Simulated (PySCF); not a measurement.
# HBr (hydrogen bromide): TPSS/cc-pVTZ

Aim: the vertical ionisation energy of HBr (hydrogen bromide) at TPSS/cc-pVTZ, from 2 runs. Input form: a Python script.

Program for the calculation: PySCF 2.14.0.

8 further runs of the same task are left out: 8 set aside as unsound or not needed.

**Measured values to compare with.**

NIST CCCBDB quotes, for the gas: dipole moment 0.83 D.

How close the calculation comes is told below.

## (1) The system as given

HBr has 2 atoms, charge 0, and is taken as a singlet. SMILES: `Br`. The shape is that of a PBE0-D4/def2-TZVP optimisation.

Bond lengths: Br1–H2 1.420 Å.

## (2) A single-point energy at TPSS/cc-pVTZ

The input, input.py:

```python
from pyscf import gto, dft

mol = gto.M(
    atom='''
Br      -0.603220       0.217960      -0.305050
H        0.603220      -0.217960       0.305050
''',
    verbose=4,
    basis='cc-pvtz',
    max_memory=1860,
)

calc0 = dft.RKS(mol, xc='tpss')
calc0.conv_tol = 1e-10
calc0.grids.level = 5
calc0.kernel()
if not calc0.converged:
    calc0 = calc0.newton().run(calc0.mo_coeff, calc0.mo_occ)

etot = calc0.e_tot
print('Final energy', etot)
```

On the command line:

```sh
$ OMP_NUM_THREADS=1 python input.py
```

The program printed:

```text
PySCF version 2.14.0

[INPUT] num. atoms = 2
[INPUT] num. electrons = 36
[INPUT] charge = 0
[INPUT] spin (= nelec alpha-beta = 2S) = 0
[INPUT] symmetry False subgroup None
[INPUT] Mole.unit = angstrom
[INPUT] Symbol           X                Y                Z      unit          X                Y                Z       unit  Magmom
[INPUT]  1 Br    -0.603220000000   0.217960000000  -0.305050000000 AA   -1.139920592860   0.411884706110  -0.576460954299 Bohr   0.0
[INPUT]  2 H      0.603220000000  -0.217960000000   0.305050000000 AA    1.139920592860  -0.411884706110   0.576460954299 Bohr   0.0

nuclear repulsion = 13.0387500136477
number of shells = 16
number of NR pGTOs = 127
number of NR cGTOs = 57
basis = cc-pvtz
ecp = {}

******** <class 'pyscf.dft.rks.RKS'> ********
method = RKS
initial guess = minao
damping factor = 0
level_shift factor = 0
DIIS = <class 'pyscf.scf.diis.CDIIS'>
diis_start_cycle = 1
diis_space = 8
diis_damp = 0
SCF conv_tol = 1e-10
SCF conv_tol_grad = None
SCF max_cycles = 50
direct_scf = True
direct_scf_tol = 1e-13
XC library pyscf.dft.libxc version 7.0.0
    S. Lehtola, C. Steigemann, M. J.T. Oliveira, and M. A.L. Marques.,  SoftwareX 7, 1–5 (2018)
XC functionals = tpss
    J. Tao, J. P. Perdew, V. N. Staroverov, and G. E. Scuseria.,  Phys. Rev. Lett. 91, 146401 (2003)
    J. Tao, J. P. Perdew, V. N. Staroverov, and G. E. Scuseria.,  Phys. Rev. Lett. 91, 146401 (2003)
radial grids:
    Treutler-Ahlrichs [JCP 102, 346 (1995); DOI:10.1063/1.469408] (M4) radial grids

becke partition: Becke, JCP 88, 2547 (1988); DOI:10.1063/1.454033
pruning grids: <function nwchem_prune>
grids dens level: 5
symmetrized grids: False
atomic radii adjust function: <function treutler_atomic_radii_adjust>
small_rho_cutoff = 0
Set gradient conv threshold to 1e-05
Initial guess from minao.
tot grids = 68280
init E= -2573.65841369467
  HOMO = -0.304569149848448  LUMO = -0.0399979529056296  gap/eV = 7.19935
cycle= 1 E= -2574.70611569902  delta_E= -1.05  |g|= 0.261  |ddm|= 1.11
  HOMO = -0.266236887094608  LUMO = -0.0395766402231477  gap/eV = 6.16774
cycle= 2 E= -2574.70952682801  delta_E= -0.00341  |g|= 0.15  |ddm|= 0.299
  HOMO = -0.278029878895313  LUMO = -0.0344603388855917  gap/eV = 6.62786
cycle= 3 E= -2574.71296703015  delta_E= -0.00344  |g|= 0.0457  |ddm|= 0.14
  HOMO = -0.276765558556605  LUMO = -0.0361214079942513  gap/eV = 6.54826
cycle= 4 E= -2574.71362113403  delta_E= -0.000654  |g|= 0.00302  |ddm|= 0.0349
  HOMO = -0.27766668167818  LUMO = -0.0364677415986696  gap/eV = 6.56336
cycle= 5 E= -2574.71362245944  delta_E= -1.33e-06  |g|= 0.00145  |ddm|= 0.00347
  HOMO = -0.277392074368341  LUMO = -0.0363558441312586  gap/eV = 6.55893
cycle= 6 E= -2574.71362291192  delta_E= -4.52e-07  |g|= 7.73e-05  |ddm|= 0.00122
  HOMO = -0.277398760542211  LUMO = -0.0363568557973739  gap/eV = 6.55908
cycle= 7 E= -2574.71362291383  delta_E= -1.91e-09  |g|= 1.64e-06  |ddm|= 7.3e-05
  HOMO = -0.277398406286545  LUMO = -0.0363565601958733  gap/eV = 6.55908
cycle= 8 E= -2574.71362291382  delta_E= 5.46e-12  |g|= 2.6e-07  |ddm|= 1.57e-06
  HOMO = -0.277398508140994  LUMO = -0.0363566609596244  gap/eV = 6.55908
Extra cycle  E= -2574.71362291383  delta_E= -8.19e-12  |g|= 2.4e-07  |ddm|= 4.5e-07
converged SCF energy = -2574.71362291383
Final energy -2574.713622913832
```

It took 4.5 s on 1 thread of Arm Neoverse V2, shared host; peak memory 0.3 GiB.

## (3) The doublet cation, same level

The input, calc.py:

```python
from pyscf import gto, dft

system = gto.M(
    atom=[
    ('Br', (-0.603220, 0.217960, -0.305050)),
    ('H', (0.603220, -0.217960, 0.305050)),
],
    spin=1,
    verbose=3,
    charge=1,
    basis='cc-pvtz',
    max_memory=1860,
)

ks = dft.UKS(system)
ks.xc = 'tpss'
ks.grids.level = 5
ks.conv_tol = 1e-10
ks.kernel()
if not ks.converged:
    ks = ks.newton().run(ks.mo_coeff, ks.mo_occ)

e_final = ks.e_tot
print('E = %.10f Eh' % e_final)
```

On the command line:

```sh
$ OMP_NUM_THREADS=1 python calc.py
```

The program printed:

```text
WARN: HOMO -0.304569149848449 >= LUMO -0.304569149848448

converged SCF energy = -2574.28241333292  <S^2> = 0.75317777  2S+1 = 2.0031752
E = -2574.2824133329 Eh
```

It took 9.3 s on 1 thread of Arm Neoverse V2, shared host; peak memory 0.32 GiB.

## (4) What came out

At TPSS/cc-pVTZ:

| quantity | value |
| --- | --- |
| singlet HBr: total energy | -2574.71362 Eh |
| singlet HBr: dipole moment | 0.92 D |
| singlet HBr: HOMO energy | -7.55 eV |
| singlet HBr: LUMO energy | -0.99 eV |
| singlet HBr: HOMO–LUMO gap | 6.56 eV |
| doublet cation: total energy | -2574.28241 Eh |
| doublet cation: HOMO energy (highest over α and β) | -16.38 eV |
| doublet cation: LUMO energy (lowest over α and β) | -15.88 eV |
| doublet cation: ⟨S²⟩ | 0.753 |
| vertical ionisation energy (to the doublet cation) | 11.734 eV |

Removing an electron at fixed nuclei costs 11.73 eV (271 kcal/mol). The negative HOMO energy of the first species, 7.55 eV, lies 4.19 eV below that difference. At TPSS/cc-pVTZ: The measured dipole moment is 0.83 D (NIST CCCBDB); the computed value is 0.09 D (10 %) too high.
